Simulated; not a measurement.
**BP: a line through an energy map**

One line of a two-coordinate grid on BP (P6_3mc, No. 186; 4 atoms in the cell): strain +e along z and -e/2 along x and y is varied, at amplitude of mode 4 (215 cm⁻¹) = −0.139 Å.

Computed with an electronic-structure code (DFT PBE, scalar-relativistic, plane waves, PAW, unless a step's input says otherwise).

1 further run of the same task is left out (set aside as unsound or not needed).

## (1) Starting point

The structure is hexagonal, space group P6_3mc (No. 186). Conventional cell: a = 3.200 Å, b = 3.200 Å, c = 5.306 Å, α = 90.00°, β = 90.00°, γ = 120.00°. B (site symmetry 3m) is surrounded by 4 P at 1.96 to 1.99 Å. Around P (site symmetry 3m) lie 4 B at 1.96 to 1.99 Å.

As a file:

```
B P
1.0
     3.19976    0.00000    0.00000
    -1.59988    2.77107    0.00000
     0.00000    0.00000    5.30557
B P
2 2
Direct
  0.66667 0.33333 0.50038
  0.33333 0.66667 0.00038
  0.66667 0.33333 0.87462
  0.33333 0.66667 0.37462
```

It goes back to an entry of the Materials Project, which need not be the stable form.

This cell was relaxed beforehand with the same method: volume 11.76 Å³/atom, gap on the mesh 1.08 eV.

## (2) Plan of the line

The energy is mapped over a normal mode and a strain (zone-centre modes of the cell shown) (x along [1 0 0], y along [1 2 0], z along [0 0 1] of the conventional cell).

- amplitude of mode 4 (215 cm⁻¹), largest displacement in the unstrained cell: 7 values from −0.208 to 0.208 Å
- strain +e along z and -e/2 along x and y: 7 values from −7.00 to 7.00 %

Nothing else is relaxed (the pattern is fixed in fractional coordinates). Energies count from the relaxed high-symmetry cell. Points are written as (first, second).

The modes come from a phonon run on the reference cell, made beforehand.

Displacement patterns for an amplitude of 1 (Å):

```
atom      x1     y1     z1
  B1   0.941  0.000  0.000
  B2  -0.941  0.000  0.000
  P3  -1.000  0.000  0.000
  P4   1.000  0.000  0.000
```

## (3) The run at (−0.139 Å, −7.00 %)

input.yaml reads:

```yaml
crystal:
  lattice:
    - [3.3117503164, 0.0, 0.0]
    - [-1.6558751582, 2.868059905, 0.0]
    - [0.0, 0.0, 4.9341780497]
  atoms:
    - { symbol: B, position: [0.6258837339, 0.3333333333, 0.5003782292] }
    - { symbol: B, position: [0.3741162661, 0.6666666667, 0.0003782292] }
    - { symbol: P, position: [0.7100136845, 0.3333333333, 0.8746217708] }
    - { symbol: P, position: [0.2899863155, 0.6666666667, 0.3746217708] }
basis:
  ecutwfc: 520.0
kpoints:
  mp_grid: { grid: [12, 12, 6] }
hamiltonian:
  xc: pbe
  pseudopotentials: { kind: paw }
scf:
  occupations: { method: gaussian, width: 0.05 }
output:
  forces: true
  stress: true
  eigenvalues: true
```

Command:

```sh
dft run input.yaml --threads 1 --pin off --max-ram 2048MiB --backend cpu --events-out ev --progress --plain --runs-dir out
```

What it wrote, shortened:

```text
Warning: RAYON_NUM_THREADS=1 ignored (pool sized by the plan → 1); use --threads N
[...]
Pseudopotentials: kind: paw
Pseudopotential: B, paw, valence charge 3, recommended cutoff 420 eV (normal), B.paw
Pseudopotential: P, paw, valence charge 5, recommended cutoff 420 eV (normal), P.paw
Functional definition: PBE
[...]
Crystal: 4 atoms, lattice volume = 46.866 Å³
Basis set: ecut = 520 eV, 1267 PW (Γ), exchange–correlation on 50×50×80 points (8 copies of the dense FFT grid, shifted against one another)
Bands: 12, of which v1, the nominal top of the filled ones, is band 8 counted from 1 (7 counted from 0)
Symmetry: 2 space group operations
Space group: P21 (ITA 4), of the structure as read, at distance tolerance 3.6e-5 Å
k-points: 296 of 864 (time reversal used)
[...]
SCF iter   1: F=—  HF=-1824.219367 eV  |F-HF|=—  |Δ(HF+E_count)|=         —  Δρ=2.21e-3  dr2=1.65e-3  ethr=1.77e-3  ⟨swp⟩=6.2  Hψ=26373  notcnv=0
[...]
SCF iter   6: F=-1824.219866 eV  HF=-1824.219866 eV  |F-HF|=7.95e-10  |Δ(HF+E_count)|=   2.14e-8  Δρ=3.33e-6  dr2=4.68e-9  ethr=6.25e-10  ⟨swp⟩=5.7  Hψ=17953  notcnv=0
[...]
SCF converged after 6 iterations
Free energy (F): -1824.219866 eV
[...]
E sigma→0 (E₀):  -1824.219866 eV
Fermi energy:    9.798642 eV
[...]
--- Forces (eV/Å), atoms counted from 1 ---
  atom   1  B      0.07759330    -0.03359740    -1.01241438
  atom   2  B     -0.07759330     0.03359740    -1.01241438
  atom   3  P     -0.57869242    -0.05769346     1.01240902
  atom   4  P      0.57869242     0.05769346     1.01240902
[...]
--- Stress (GPa, compression-positive) ---
      -14.621262       0.526620      -0.000000
        0.526620     -13.663975      -0.000000
       -0.000000      -0.000000      36.302291
  P = ⅓ Tr σ = 2.6724 GPa (26.724 kbar)
--- Band table (eV; the first three rows and the last of 296) ---
  k-point 0: bands = ["-6.2496", "-2.0380", "0.1934", "6.6365", "6.8311", "9.1171", "9.2081", "9.5582", "11.2997", "11.5911", "11.8839", "14.3279"]
[...]
```

Run time: 40 s. Hardware: 1 thread of Arm Neoverse N1, shared host; peak memory 0.53 GiB.

On the map this point reads 0.63 eV.

## (4) Grid point (−0.139 Å, −4.67 %)

input.yaml: that of step 3 with these lines changed.

```diff
@@ -2,5 +2,5 @@
   lattice:
-    - [3.3117503164, 0.0, 0.0]
-    - [-1.6558751582, 2.868059905, 0.0]
-    - [0.0, 0.0, 4.9341780497]
+    - [3.2744731269, 0.0, 0.0]
+    - [-1.6372365634, 2.8357769119, 0.0]
+    - [0.0, 0.0, 5.0577977794]
   atoms:
```

Command:

```sh
dft run input.yaml --threads 1 --pin off --max-ram 2048MiB --backend cpu --events-out ev --progress --plain --runs-dir out
```

What it wrote, shortened:

```text
[...]
SCF converged after 6 iterations
Free energy (F): -1824.509768 eV
[...]
E sigma→0 (E₀):  -1824.509768 eV
Fermi energy:    9.867637 eV
[...]
--- Forces (eV/Å), atoms counted from 1 ---
  atom   1  B      0.16719210    -0.02662411    -0.53305079
  atom   2  B     -0.16719210     0.02662411    -0.53305079
  atom   3  P     -0.66185662    -0.04488138     0.53304874
  atom   4  P      0.66185662     0.04488138     0.53304874
[...]
--- Stress (GPa, compression-positive) ---
      -10.381645       0.496660       0.000000
        0.496660      -9.294003      -0.000000
        0.000000      -0.000000      21.998883
  P = ⅓ Tr σ = 0.7744 GPa (7.744 kbar)
--- Band table (eV; the first three rows and the last of 296) ---
  k-point 0: bands = ["-6.2389", "-2.3837", "0.1885", "6.8714", "7.0487", "9.1344", "9.2312", "9.4934", "11.6137", "11.8734", "12.1334", "13.8777"]
[...]
```

It took 41 s on 1 thread of Arm Neoverse N1, shared host; peak memory 0.53 GiB.

Energy on the map's scale: 0.34 eV.

## (5) Variant: xc_grid 3, spin_polarized true, ecutwfc left out

input.yaml: that of step 4 with these lines changed.

```diff
@@ -11,3 +11,3 @@
 basis:
-  ecutwfc: 520.0
+  xc_grid: 3
 kpoints:
@@ -21,3 +21,5 @@
   forces: true
+  eigenvalues: true
   stress: true
-  eigenvalues: true
+magnetization:
+  spin_polarized: true
```

Command:

```sh
dft run input.yaml --threads 1 --pin off --max-ram 2048MiB --backend cpu --events-out ev --progress --plain --runs-dir out
```

What it wrote, shortened:

```text
Warning: RAYON_NUM_THREADS=1 ignored (pool sized by the plan → 1); use --threads N
[...]
Pseudopotentials: kind: paw
Pseudopotential: B, paw, valence charge 3, recommended cutoff 420 eV (normal), B.paw
Pseudopotential: P, paw, valence charge 5, recommended cutoff 420 eV (normal), P.paw
Functional definition: PBE
[...]
Crystal: 4 atoms, lattice volume = 46.965 Å³
Basis set: ecut = 420 eV, 953 PW (Γ), exchange–correlation on 72×72×108 points (27 copies of the dense FFT grid, shifted against one another)
Bands: 12, of which v1, the nominal top of the filled ones, is band 8 counted from 1 (7 counted from 0)
Symmetry: 2 space group operations
Space group: P21 (ITA 4), of the structure as read, at distance tolerance 3.6e-5 Å
k-points: 296 of 864 (time reversal used)
[...]
Absolute magnetization: 0.0000 μB (∫|ρ↑−ρ↓|)
Spin contamination: 0.0000 ħ² per cell (⟨S²⟩ above its minimum at these occupations)
Per-site moments (μB) at R_I (Å): [(0.0, 0.7890257105262571), (0.0, 0.7890257105262569), (0.0, 0.7890257105262571), (0.0, 0.7890257105262569)]
Free energy (F): -1824.506140 eV
[...]
E sigma→0 (E₀):  -1824.506140 eV
Fermi energy:    9.867529 eV
[...]
--- Forces (eV/Å), atoms counted from 1 ---
  atom   1  B      0.16704464    -0.02659251    -0.53274002
  atom   2  B     -0.16704464     0.02659251    -0.53274002
  atom   3  P     -0.66171172    -0.04487292     0.53274892
  atom   4  P      0.66171172     0.04487292     0.53274892
[...]
--- Stress (GPa, compression-positive) ---
      -10.369170       0.496831       0.000000
        0.496830      -9.281723      -0.000000
        0.000000      -0.000000      22.008472
  P = ⅓ Tr σ = 0.7859 GPa (7.859 kbar)
--- Band table (eV; the first three rows and the last of 592) ---
  k-point 0 ↑: bands = ["-6.2390", "-2.3838", "0.1884", "6.8714", "7.0487", "9.1344", "9.2314", "9.4934", "11.6136", "11.8733", "12.1333", "13.8776"]
[...]
```

Run time: 50 s. Hardware: 1 thread of Arm Neoverse N1, shared host; peak memory 0.61 GiB.

```
    run     ending  energy change  pressure (GPa)  gap (eV)  force (eV/Å)  cycles  time
 step 4  converged              0             0.8      0.75          0.85       6  41 s
variant  converged  +0.9 meV/atom             0.8      0.75          0.85       9  50 s
```

Changing the numerical grids, spin polarisation and cutoff moves the energy by +0.9 meV/atom.

## (6) The run at (−0.139 Å, −2.33 %)

input.yaml: that of step 4 with these lines changed.

```diff
@@ -2,5 +2,5 @@
   lattice:
-    - [3.2744731269, 0.0, 0.0]
-    - [-1.6372365634, 2.8357769119, 0.0]
-    - [0.0, 0.0, 5.0577977794]
+    - [3.2370359494, 0.0, 0.0]
+    - [-1.6185179747, 2.8033553651, 0.0]
+    - [0.0, 0.0, 5.1819480658]
   atoms:
```

Command:

```sh
dft run input.yaml --threads 1 --pin off --max-ram 2048MiB --backend cpu --events-out ev --progress --plain --runs-dir out
```

What it wrote, shortened:

```text
[...]
SCF converged after 6 iterations
Free energy (F): -1824.671847 eV
[...]
E sigma→0 (E₀):  -1824.671847 eV
Fermi energy:    9.955103 eV
[...]
--- Forces (eV/Å), atoms counted from 1 ---
  atom   1  B      0.22646735    -0.02173436    -0.17440904
  atom   2  B     -0.22646735     0.02173436    -0.17440904
  atom   3  P     -0.71490736    -0.03513558     0.17440981
  atom   4  P      0.71490736     0.03513558     0.17440981
[...]
--- Stress (GPa, compression-positive) ---
       -5.744769       0.489266       0.000000
        0.489266      -4.597886       0.000000
        0.000000       0.000000       9.554343
  P = ⅓ Tr σ = -0.2628 GPa (-2.628 kbar)
--- Band table (eV; the first three rows and the last of 296) ---
  k-point 0: bands = ["-6.2335", "-2.7170", "0.1974", "7.1110", "7.2725", "9.1508", "9.2162", "9.4544", "11.8995", "12.1642", "12.4793", "13.2873"]
[...]
```

Wall time 40 s (1 thread of Arm Neoverse N1, shared host); peak memory 0.53 GiB.

On the map this point reads 0.18 eV.

## (7) The run at (−0.139 Å, 0.00 %)

input.yaml: that of step 6 with these lines changed.

```diff
@@ -2,5 +2,5 @@
   lattice:
-    - [3.2370359494, 0.0, 0.0]
-    - [-1.6185179747, 2.8033553651, 0.0]
-    - [0.0, 0.0, 5.1819480658]
+    - [3.1997587598, 0.0, 0.0]
+    - [-1.5998793799, 2.771072372, 0.0]
+    - [0.0, 0.0, 5.3055677954]
   atoms:
```

Command:

```sh
dft run input.yaml --threads 1 --pin off --max-ram 2048MiB --backend cpu --events-out ev --progress --plain --runs-dir out
```

What it wrote, shortened:

```text
Warning: RAYON_NUM_THREADS=1 ignored (pool sized by the plan → 1); use --threads N
[...]
Pseudopotentials: kind: paw
Pseudopotential: B, paw, valence charge 3, recommended cutoff 420 eV (normal), B.paw
Pseudopotential: P, paw, valence charge 5, recommended cutoff 420 eV (normal), P.paw
Functional definition: PBE
[...]
Crystal: 4 atoms, lattice volume = 47.043 Å³
Basis set: ecut = 520 eV, 1285 PW (Γ), exchange–correlation on 48×48×80 points (8 copies of the dense FFT grid, shifted against one another)
Bands: 12, of which v1, the nominal top of the filled ones, is band 8 counted from 1 (7 counted from 0)
Symmetry: 2 space group operations
Space group: P21 (ITA 4), of the structure as read, at distance tolerance 3.6e-5 Å
k-points: 296 of 864 (time reversal used)
[...]
SCF iter   1: F=—  HF=-1824.718176 eV  |F-HF|=—  |Δ(HF+E_count)|=         —  Δρ=1.78e-3  dr2=9.77e-4  ethr=1.77e-3  ⟨swp⟩=6.1  Hψ=26251  notcnv=0
[...]
SCF iter   6: F=-1824.718747 eV  HF=-1824.718747 eV  |F-HF|=3.30e-10  |Δ(HF+E_count)|=   4.56e-9  Δρ=1.70e-6  dr2=1.39e-9  ethr=2.02e-10  ⟨swp⟩=3.6  Hψ=18152  notcnv=0
[...]
SCF converged after 6 iterations
Free energy (F): -1824.718747 eV
[...]
E sigma→0 (E₀):  -1824.718747 eV
Fermi energy:    9.941234 eV
[...]
--- Forces (eV/Å), atoms counted from 1 ---
  atom   1  B      0.26167230    -0.01831374     0.08002340
  atom   2  B     -0.26167230     0.01831374     0.08002340
  atom   3  P     -0.74515683    -0.02780765    -0.08001938
  atom   4  P      0.74515683     0.02780765    -0.08001938
[...]
--- Stress (GPa, compression-positive) ---
       -0.795214       0.503094       0.000000
        0.503094       0.362356       0.000000
        0.000000       0.000000      -1.104490
  P = ⅓ Tr σ = -0.5124 GPa (-5.124 kbar)
--- Band table (eV; the first three rows and the last of 296) ---
  k-point 0: bands = ["-6.2336", "-3.0330", "0.2151", "7.3542", "7.5015", "9.1634", "9.1782", "9.4436", "12.1746", "12.4334", "12.6296", "12.9113"]
[...]
```

It took 39 s on 1 thread of Arm Neoverse N1, shared host; peak memory 0.53 GiB.

Energy on the map's scale: 0.14 eV.

[end of part 1 of 2]
